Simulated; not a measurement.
# CH3AlBrF: single points with varied inputs

Aim: run CH3AlBrF under a spread of inputs, and see what each costs and gives.

Computed with an electronic-structure code, Gaussian basis. Level: the settings change from run to run.

## Step 1: The molecule

The geometry comes from an earlier relaxation with PBE0-D4 in a triple-zeta def2 set; it is a stationary point, not always the lowest conformer.

7 atoms, charge 0, spin multiplicity 1.

Atoms are counted from 1 here; the program's logs count them from 0.

Bond lengths: F1–C2 1.338 Å, C2–Al3 1.986 Å, C2–Br4 2.105 Å, C2–H5 1.091 Å, Al3–Br4 2.558 Å, Al3–H6 1.577 Å, Al3–H7 1.580 Å. Angles: F1–C2–Al3 122.9°, F1–C2–Br4 108.4°, F1–C2–H5 109.1°, Al3–C2–Br4 77.3°, Al3–C2–H5 126.1°, Br4–C2–H5 100.2°, C2–Al3–Br4 53.4°, C2–Al3–H6 116.5°, C2–Al3–H7 115.7°, Br4–Al3–H6 109.6°, Br4–Al3–H7 108.6°, H6–Al3–H7 126.9°, C2–Br4–Al3 49.3°.

## Step 2: SPW92/x2c-TZVPPall

Options: a grid of angular degree 47.

The input, in.yaml:

```yaml
crystal:
  periodic: [false, false, false]
  atoms:
    - {symbol: F, position_ang: [-1.209853, -1.600704, 0.231911]}
    - {symbol: C, position_ang: [-0.300568, -0.824577, -0.369802]}
    - {symbol: Al, position_ang: [0.670591, 0.629206, 0.573090]}
    - {symbol: Br, position_ang: [-1.265953, 0.908290, -1.073975]}
    - {symbol: H, position_ang: [-0.009697, -1.282260, -1.316803]}
    - {symbol: H, position_ang: [0.178201, 0.972712, 2.031781]}
    - {symbol: H, position_ang: [1.998479, 1.129333, -0.121802]}
basis:
  gaussian: {orbitals: x2c-TZVPPall, final_grid: {core_spheres: 20, valence_spheres: 16, degree: 47}}
hamiltonian: {xc: {name: SPW92}}
```

On the command line:

```bash
> dft run in.yaml --threads 2 --pin off --events-out ev --progress --plain --max-ram 4352MiB
```

The log of the run:

```text
Functional definition: SPW92
  name "SPW92"
  cite "Dirac, Proc. Camb. Phil. Soc. 26, 376 (1930) doi:10.1017/S0305004100016108"
  cite "Slater, Phys. Rev. 81, 385 (1951) doi:10.1103/PhysRev.81.385"
  cite "Perdew & Wang, Phys. Rev. B 45, 13244 (1992) doi:10.1103/PhysRevB.45.13244"
  exchange = slater_x
  correlation = pw_c
1158 factors; their error is unknown
mean field evaluation 1: about -81172.3076 eV, gradient 5.0e1 eV
mean field evaluation 2: about -81159.1827 eV, gradient 8.4e1 eV
mean field evaluation 4: about -81178.0536 eV, gradient 6.1e0 eV
mean field evaluation 8: about -81178.1300 eV, gradient 1.3e-1 eV
mean field evaluation 16: about -81178.1108 eV, gradient 3.3e-4 eV
mean field -81178.11076947 eV, -2983.2405462782 hartree, gradient 3.5e-5 eV, S^2 0.000000; 0 other end points of the search recorded, 0 dependent functions left out
reference -81178.11080776 eV, -2983.2405476853 hartree; 33, 33 occupied and 161, 161 virtual orbitals, 1158 factors
Total energy: -81178.11080776 eV, -2983.2405476853 hartree
Relativity: scalar
```

It took 2.8 s on 2 threads of Arm Neoverse V1, shared host.

## Step 3: B3LYP5/def2-TZVPD

Set apart from the defaults: unrestricted orbitals, finite nuclei, relativity set to none.

Edit in.yaml of step 2 so:

```diff
@@ -11,3 +11,5 @@
 basis:
-  gaussian: {orbitals: x2c-TZVPPall, final_grid: {core_spheres: 20, valence_spheres: 16, degree: 47}}
-hamiltonian: {xc: {name: SPW92}}
+  gaussian: {orbitals: def2-TZVPD, nuclear_model: gaussian}
+magnetization: {spin_polarized: true, initial_magnetization: 0}
+hamiltonian: {xc: {name: B3LYP5}, pseudopotentials: {relativity: none}}
+output: {forces: true}
```

The command is unchanged.

The log of the run:

```text
Functional definition: B3LYP5
  name "B3LYP5"
  cite "Stephens, Devlin, Chabalowski & Frisch, J. Phys. Chem. 98, 11623 (1994) doi:10.1021/j100096a001"
  cite "Becke, Phys. Rev. A 38, 3098 (1988) doi:10.1103/PhysRevA.38.3098"
  cite "Lee, Yang & Parr, Phys. Rev. B 37, 785 (1988) doi:10.1103/PhysRevB.37.785"
  cite "Vosko, Wilk & Nusair, Can. J. Phys. 58, 1200 (1980) doi:10.1139/p80-159"
  parameter a0 = 0.2
  parameter ax = 0.72
  parameter ac = 0.81
  exchange = (1 - a0 - ax)*slater_x + ax*b88_x + a0*exact_x
  correlation = (1 - ac)*vwn5_c + ac*lyp_c
1260 factors; their error is unknown
mean field evaluation 1: about -80438.2156 eV, gradient 2.6e1 eV
mean field evaluation 2: about -80434.9344 eV, gradient 3.7e1 eV
mean field evaluation 4: about -80441.1549 eV, gradient 1.7e0 eV
mean field evaluation 8: about -80441.1635 eV, gradient 2.6e-2 eV
mean field evaluation 16: about -80441.4223 eV, gradient 1.2e-4 eV
mean field -80441.42233674 eV, -2956.1677457207 hartree, gradient 2.3e-5 eV, S^2 0.000000; 0 other end points of the search recorded, 0 dependent functions left out
the calculation of the forces begins
reference -80441.42262668 eV, -2956.1677563759 hartree; 33, 33 occupied and 171, 171 virtual orbitals, 1260 factors
Total energy: -80441.42262668 eV, -2956.1677563759 hartree
Atom 0 at    -1.209853    -1.600704     0.231911 Å, force    -0.300514    -0.303283     0.208682 eV/Å
Atom 1 at    -0.300568    -0.824577    -0.369802 Å, force     0.445445    -0.024522    -0.176166 eV/Å
Atom 2 at     0.670591     0.629206     0.573090 Å, force     0.169035     0.040977     0.139361 eV/Å
Atom 3 at    -1.265953     0.908290    -1.073975 Å, force    -0.292280     0.325653    -0.231728 eV/Å
Atom 4 at    -0.009697    -1.282260    -1.316803 Å, force    -0.009177    -0.004685     0.071354 eV/Å
Atom 5 at     0.178201     0.972712     2.031781 Å, force     0.039370    -0.013600    -0.061059 eV/Å
Atom 6 at     1.998479     1.129333    -0.121802 Å, force    -0.051879    -0.020540     0.049556 eV/Å
Dipole moment:     0.129398    -0.128584    -0.164598 e Å
```

Run time: 15 s. Hardware: 2 threads of Arm Neoverse V1, shared host; peak memory 0.73 GiB.

Largest force 0.495 eV/Å, dipole 1.18 D, ⟨S²⟩ 0.000.

## Step 4: wB97/def2-SVPD

This run has charge +1, multiplicity 2.

Edit in.yaml of step 3 so:

```diff
@@ -11,5 +11,6 @@
 basis:
-  gaussian: {orbitals: def2-TZVPD, nuclear_model: gaussian}
-magnetization: {spin_polarized: true, initial_magnetization: 0}
-hamiltonian: {xc: {name: B3LYP5}, pseudopotentials: {relativity: none}}
+  gaussian: {orbitals: def2-SVPD}
+total_charge: 1
+magnetization: {spin_polarized: true, initial_magnetization: 1}
+hamiltonian: {xc: {name: wB97}}
 output: {forces: true}
```

The command is unchanged.

The log of the run:

```text
Functional definition: wB97
  name "wB97"
  cite "Chai & Head-Gordon, J. Chem. Phys. 128, 084106 (2008) doi:10.1063/1.2834918"
  cite "Becke, J. Chem. Phys. 107, 8554 (1997) doi:10.1063/1.475007"
  parameter omega = 0.4/bohr
  parameter cx1 = 1.13116
  parameter cx2 = -2.74915
  parameter cx3 = 12.0900
  parameter cx4 = -5.71642
  parameter css1 = -2.55352
  parameter css2 = 11.8926
  parameter css3 = -26.9452
  parameter css4 = 17.0927
  parameter cos1 = 3.99051
  parameter cos2 = -17.0066
  parameter cos3 = 1.07292
  parameter cos4 = 8.88211
  # The coefficients of nought are those of the uniform gas.
  exchange = spin_sum(e_x_unif_sr(omega)*poly(b97_u_x, 1, cx1, cx2, cx3, cx4)) + exact_x_lr(omega)
  correlation = spin_sum(e_c_pw_same_spin*poly(b97_u_same, 1, css1, css2, css3, css4))
      + integral(e_c_pw_opposite_spin*poly(b97_u_opposite, 1, cos1, cos2, cos3, cos4))
1214 factors; their error is unknown
516 factors; integrals over basis functions are off by at most 3.8e-5 eV
mean field evaluation 1: about -80418.6166 eV, gradient 3.6e1 eV
mean field evaluation 2: about -80405.2067 eV, gradient 6.9e1 eV
mean field evaluation 4: about -80424.2711 eV, gradient 3.1e0 eV
mean field evaluation 8: about -80424.4605 eV, gradient 8.0e-1 eV
mean field evaluation 16: about -80424.7969 eV, gradient 2.9e-3 eV
mean field evaluation 32: about -80423.7765 eV, gradient 6.0e0 eV
mean field -80424.79688879 eV, -2955.5567717776 hartree, gradient 1.7e-5 eV, S^2 0.762741; 6 other end points of the search recorded, 0 dependent functions left out
the calculation of the forces begins
reference -80424.79686961 eV, -2955.5567710731 hartree; 33, 32 occupied and 99, 100 virtual orbitals, 1214 factors
Total energy: -80424.79686961 eV, -2955.5567710731 hartree
Atom 0 at    -1.209853    -1.600704     0.231911 Å, force     1.844647     1.318643    -0.242856 eV/Å
Atom 1 at    -0.300568    -0.824577    -0.369802 Å, force    -5.117433    -1.556142    -1.917955 eV/Å
Atom 2 at     0.670591     0.629206     0.573090 Å, force     1.764730     2.682587     2.026924 eV/Å
Atom 3 at    -1.265953     0.908290    -1.073975 Å, force     0.656436    -1.114127     0.778222 eV/Å
Atom 4 at    -0.009697    -1.282260    -1.316803 Å, force     1.231838    -0.441275    -0.093244 eV/Å
Atom 5 at     0.178201     0.972712     2.031781 Å, force    -0.172833    -0.375639    -0.293744 eV/Å
Atom 6 at     1.998479     1.129333    -0.121802 Å, force    -0.207384    -0.514048    -0.257347 eV/Å
Dipole moment:     0.487775    -0.280408    -0.011008 e Å
```

Wall time 43 s (2 threads of Arm Neoverse V1, shared host); peak memory 0.62 GiB.

Largest force 5.682 eV/Å, ⟨S²⟩ 0.763.

## Step 5: PBE0/def2-mTZVPP

Options: D4 dispersion, the search for lower states set to full.

Edit in.yaml of step 4 so:

```diff
@@ -11,6 +11,4 @@
 basis:
-  gaussian: {orbitals: def2-SVPD}
-total_charge: 1
-magnetization: {spin_polarized: true, initial_magnetization: 1}
-hamiltonian: {xc: {name: wB97}}
-output: {forces: true}
+  gaussian: {orbitals: def2-mTZVPP}
+hamiltonian: {xc: {name: PBE0}, dispersion: d4}
+scf: {lower_state_search: full}
```

Same command.

The log of the run:

```text
Functional definition: PBE0
  name "PBE0"
  cite "Adamo & Barone, J. Chem. Phys. 110, 6158 (1999) doi:10.1063/1.478522"
  cite "Perdew, Burke & Ernzerhof, Phys. Rev. Lett. 77, 3865 (1996) doi:10.1103/PhysRevLett.77.3865"
  parent pbe
  parameter a = 0.25
  parameter kappa = 0.804
  parameter beta = 0.06672455060314922
  exchange = (1 - a)*pbe_x(kappa = kappa, mu = beta*pi^2/3) + a*exact_x
  correlation = pbe_c(beta = beta)
1170 factors; their error is unknown
mean field evaluation 1: about -80429.6619 eV, gradient 2.9e1 eV
mean field evaluation 2: about -80428.2959 eV, gradient 3.8e1 eV
mean field evaluation 4: about -80431.3710 eV, gradient 1.4e0 eV
mean field evaluation 8: about -80431.3741 eV, gradient 2.1e-2 eV
mean field evaluation 16: about -80431.7188 eV, gradient 2.4e-5 eV
mean field -80431.71875310 eV, -2955.8111455993 hartree, gradient 2.4e-5 eV, S^2 0.000000; 0 other end points of the search recorded, 0 dependent functions left out
reference -80431.71878418 eV, -2955.8111467415 hartree; 33, 33 occupied and 83, 83 virtual orbitals, 1170 factors
Total energy: -80431.84397810 eV, -2955.8157475333 hartree
```

Wall time 2.2 s (2 threads of Arm Neoverse V1, shared host).

## Step 6: RPA/aug-pcseg-2

Set apart from the defaults: finite nuclei.

Edit in.yaml of step 5 so:

```diff
@@ -11,4 +11,4 @@
 basis:
-  gaussian: {orbitals: def2-mTZVPP}
-hamiltonian: {xc: {name: PBE0}, dispersion: d4}
-scf: {lower_state_search: full}
+  gaussian: {orbitals: aug-pcseg-2, nuclear_model: gaussian}
+hamiltonian: {xc: {name: HF}}
+correlation: {method: rpa}
```

The command is unchanged.

The log of the run:

```text
Functional definition: HF
  name "HF"
  cite "Fock, Z. Phys. 61, 126 (1930) doi:10.1007/BF01340294"
  parent pbe
  exchange = exact_x
  correlation = 0
1698 factors; integrals over basis functions are off by at most 9.4e-4 eV
mean field evaluation 1: about -80365.1700 eV, gradient 2.2e1 eV
mean field evaluation 2: about -80365.3253 eV, gradient 2.2e1 eV
mean field evaluation 4: about -80366.7409 eV, gradient 3.3e0 eV
mean field evaluation 8: about -80366.7786 eV, gradient 1.6e-1 eV
mean field -80366.77883789 eV, -2953.4246477333 hartree, gradient 1.6e-6 eV, S^2 0.000000; 0 other end points of the search recorded, 0 dependent functions left out
16 core orbitals not correlated: weight in the atoms' cores, before any rotation towards them, 0.998 or more for the frozen orbitals, at most 0.003 for the correlated occupied ones
reference -80366.77883789 eV, -2953.4246477333 hartree; 17, 17 occupied and 237, 237 virtual orbitals, 1698 factors
Total energy: -80389.89736366 eV, -2954.2742378850 hartree
```

It took 15 s on 2 threads of Arm Neoverse V1, shared host; peak memory 0.88 GiB.

## Step 7: revPBE/cc-pVTZ

Set apart from the defaults: charge +1, multiplicity 2, D3(BJ) dispersion, the search for lower states set to full.

Edit in.yaml of step 6 so:

```diff
@@ -11,4 +11,6 @@
 basis:
-  gaussian: {orbitals: aug-pcseg-2, nuclear_model: gaussian}
-hamiltonian: {xc: {name: HF}}
-correlation: {method: rpa}
+  gaussian: {orbitals: cc-pVTZ}
+total_charge: 1
+magnetization: {spin_polarized: true, initial_magnetization: 1}
+hamiltonian: {xc: {name: revPBE}, dispersion: d3bj}
+scf: {lower_state_search: full}
```

Same command.

The log of the run:

```text
Functional definition: revPBE
  name "revPBE"
  cite "Zhang & Yang, Phys. Rev. Lett. 80, 890 (1998) doi:10.1103/PhysRevLett.80.890"
  cite "Perdew, Burke & Ernzerhof, Phys. Rev. Lett. 77, 3865 (1996) doi:10.1103/PhysRevLett.77.3865"
  parameter kappa = 1.245
  parameter beta = 0.06672455060314922
  exchange = pbe_x(kappa = kappa, mu = beta*pi^2/3)
  correlation = pbe_c(beta = beta)
1137 factors; their error is unknown
mean field evaluation 1: about -80412.8124 eV, gradient 6.2e1 eV
mean field evaluation 2: about -80200.8424 eV, gradient 1.9e2 eV
mean field evaluation 4: about -80423.9121 eV, gradient 3.7e1 eV
mean field evaluation 8: about -80429.7160 eV, gradient 4.2e0 eV
mean field evaluation 16: about -80429.9022 eV, gradient 2.5e-1 eV
mean field evaluation 32: about -80429.8788 eV, gradient 2.9e-5 eV
mean field evaluation 64: about -80397.2237 eV, gradient 4.4e1 eV
mean field -80429.87877465 eV, -2955.7435276384 hartree, gradient 2.9e-5 eV, S^2 0.753544; 5 other end points of the search recorded, 0 dependent functions left out
reference -80429.87882592 eV, -2955.7435295225 hartree; 33, 32 occupied and 146, 147 virtual orbitals, 1137 factors
Total energy: -80430.21688042 eV, -2955.7559527963 hartree
```

Run time: 23 s. Hardware: 2 threads of Arm Neoverse V1, shared host; peak memory 0.48 GiB.

⟨S²⟩ 0.754.

(Part 1 of 2 ends here.)
